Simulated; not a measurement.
# Sc: one candidate of a structure search

Where does this trial cell of Sc go when cell and atoms are let free?

Computed with an electronic-structure code (DFT PBE, scalar-relativistic, plane waves, PAW, unless a step's input says otherwise).

## 1. The structure to begin with

Symmetry: P4_2/mbc, No. 135, tetragonal system. Conventional cell: a = 6.133 Å, b = 6.133 Å, c = 5.311 Å, α = 90.00°, β = 90.00°, γ = 90.00°. Sc (site symmetry m) has 10 Sc at 3.07 to 3.45 Å as nearest neighbours.

Structure file:

```xyz
8
Lattice="6.1332 0.0000 0.0000 0.0000 6.1332 0.0000 0.0000 0.0000 5.3113" Properties=species:S:1:pos:R:3 pbc="T T T"
Sc    2.6995    4.5771    0.0000
Sc    3.4338    1.5562    0.0000
Sc    4.5771    3.4338    2.6556
Sc    1.5562    2.6995    2.6556
Sc    5.7661    4.6228    0.0000
Sc    0.3671    1.5105    0.0000
Sc    4.6228    0.3671    2.6556
Sc    1.5105    5.7661    2.6556
```

The cell is invented: one element on all sites of the Cs type (P4_2/mbc, No. 135). Its size is a rough estimate.

## 2. Probe: one point on a coarse mesh

File input.yaml:

```yaml
crystal:
  lattice:
    - [6.13323768, 0.0, 0.0]
    - [0.0, 6.13323768, 0.0]
    - [0.0, 0.0, 5.31125666]
  atoms:
    - { symbol: Sc, position: [0.44013903, 0.74627578, 0.0] }
    - { symbol: Sc, position: [0.55986097, 0.25372422, 0.0] }
    - { symbol: Sc, position: [0.74627578, 0.55986097, 0.5] }
    - { symbol: Sc, position: [0.25372422, 0.44013903, 0.5] }
    - { symbol: Sc, position: [0.94013903, 0.75372422, 0.0] }
    - { symbol: Sc, position: [0.05986097, 0.24627578, 0.0] }
    - { symbol: Sc, position: [0.75372422, 0.05986097, 0.5] }
    - { symbol: Sc, position: [0.24627578, 0.94013903, 0.5] }
basis:
  ecutwfc: 420
kpoints:
  mp_grid: { grid: [4, 4, 4] }
hamiltonian:
  xc: pbe
scf:
  occupations: { method: gaussian, width: 0.1 }
  lower_state_search: "off"
output:
  forces: true
  stress: true
  eigenvalues: true
```

On the command line:

```sh
> dft run input.yaml --threads 1 --pin off --max-ram 2560MiB --backend cpu --events-out ev --progress --plain --runs-dir out
```

What it wrote, cut to the lines that bear on the results:

```text
[...]
SCF converged after 6 iterations
Free energy (F): -17085.354432 eV
[...]
E sigma→0 (E₀):  -17085.304564 eV
Entropy (-TS):   -0.099737 eV (-12.467 meV/atom)
Fermi energy:    9.173670 eV
[...]
--- Forces (eV/Å), atoms counted from 1 ---
  atom   1  Sc     0.06234977    -0.07486658     0.00000000
  atom   2  Sc    -0.06234977     0.07486658     0.00000000
  atom   3  Sc    -0.07486658    -0.06234977     0.00000000
  atom   4  Sc     0.07486658     0.06234977     0.00000000
  atom   5  Sc     0.06234977     0.07486658     0.00000000
  atom   6  Sc    -0.06234977    -0.07486658     0.00000000
  atom   7  Sc     0.07486658    -0.06234977     0.00000000
  atom   8  Sc    -0.07486658     0.06234977     0.00000000
[...]
--- Stress (GPa, compression-positive) ---
        0.304215       0.000000       0.000000
        0.000000       0.304215       0.000000
        0.000000       0.000000      -1.905443
  P = ⅓ Tr σ = -0.4323 GPa (-4.323 kbar)
--- Band table (eV; the first three rows and the last of 18) ---
[...]
```

Run time: 8.5 s. Hardware: 1 thread of Arm Neoverse V2, shared host; peak memory 0.47 GiB.

The probe gives pressure -0.4 GPa, largest force 0.10 eV/Å, gap on this mesh none (metal). The relaxation goes to the converged mesh at once.

## 3. Spin check on a coarse mesh

File input.yaml:

```yaml
crystal:
  lattice:
    - [6.13323768, 0.0, 0.0]
    - [0.0, 6.13323768, 0.0]
    - [0.0, 0.0, 5.31125666]
  atoms:
    - { symbol: Sc, position: [0.44013903, 0.74627578, 0.0], spin: 1.0 }
    - { symbol: Sc, position: [0.55986097, 0.25372422, 0.0], spin: 1.0 }
    - { symbol: Sc, position: [0.74627578, 0.55986097, 0.5], spin: 1.0 }
    - { symbol: Sc, position: [0.25372422, 0.44013903, 0.5], spin: 1.0 }
    - { symbol: Sc, position: [0.94013903, 0.75372422, 0.0], spin: 1.0 }
    - { symbol: Sc, position: [0.05986097, 0.24627578, 0.0], spin: 1.0 }
    - { symbol: Sc, position: [0.75372422, 0.05986097, 0.5], spin: 1.0 }
    - { symbol: Sc, position: [0.24627578, 0.94013903, 0.5], spin: 1.0 }
basis:
  ecutwfc: 420
kpoints:
  mp_grid: { grid: [4, 4, 4] }
hamiltonian:
  xc: pbe
scf:
  occupations: { method: gaussian, width: 0.1 }
  lower_state_search: "off"
output:
  forces: true
  stress: true
  eigenvalues: true
  populations: true
magnetization:
  spin_polarized: true
```

On the command line:

```sh
> dft run input.yaml --threads 1 --pin off --max-ram 2560MiB --backend cpu --events-out ev --progress --plain --runs-dir out
```

What it wrote, cut to the lines that bear on the results:

```text
[...]
SCF converged after 21 iterations
Magnetization: 0.0000 μB (44.0000 up, 44.0000 down)
Absolute magnetization: 0.0001 μB (∫|ρ↑−ρ↓|, with the PAW one-centre terms)
Spin contamination: 0.0000 ħ² per cell (⟨S²⟩ above its minimum at these occupations)
[...]
Free energy (F): -17085.354432 eV
[...]
E sigma→0 (E₀):  -17085.304564 eV
Entropy (-TS):   -0.099736 eV (-12.467 meV/atom)
Fermi energy:    9.173692 eV
[...]
  P = ⅓ Tr σ = -0.4323 GPa (-4.323 kbar)
--- Band table (eV; the first three rows and the last of 36) ---
[...]
--- Löwdin populations: 8 sites ---
  site symbol       q [e]    m [muB]
     0     Sc     10.8513     0.0000
     1     Sc     10.8513     0.0000
     2     Sc     10.8513     0.0000
     3     Sc     10.8513     0.0000
     4     Sc     10.8513     0.0000
     5     Sc     10.8513     0.0000
     6     Sc     10.8513     0.0000
     7     Sc     10.8513     0.0000
  spilling = 0.013517 (of n_electrons = 88.000000)
```

It took 61 s on 1 thread of Arm Neoverse V2, shared host; peak memory 0.62 GiB.

Per atom:

```tsv
atom	Löwdin electrons
Sc1	10.85
Sc2	10.85
Sc3	10.85
Sc4	10.85
Sc5	10.85
Sc6	10.85
Sc7	10.85
Sc8	10.85
```

The Löwdin counts miss 1.19 of the 88 electrons, which the atomic orbitals do not span, so they are no charges.

The same cell is solved with trial moments on Sc. The largest site moment that stays is 0.00 μB and the cell's total 0.00 μB. The workflow keeps spin only above 0.25 μB on a site, so the next run goes without spin.

(Part 1 of 2 ends here.)
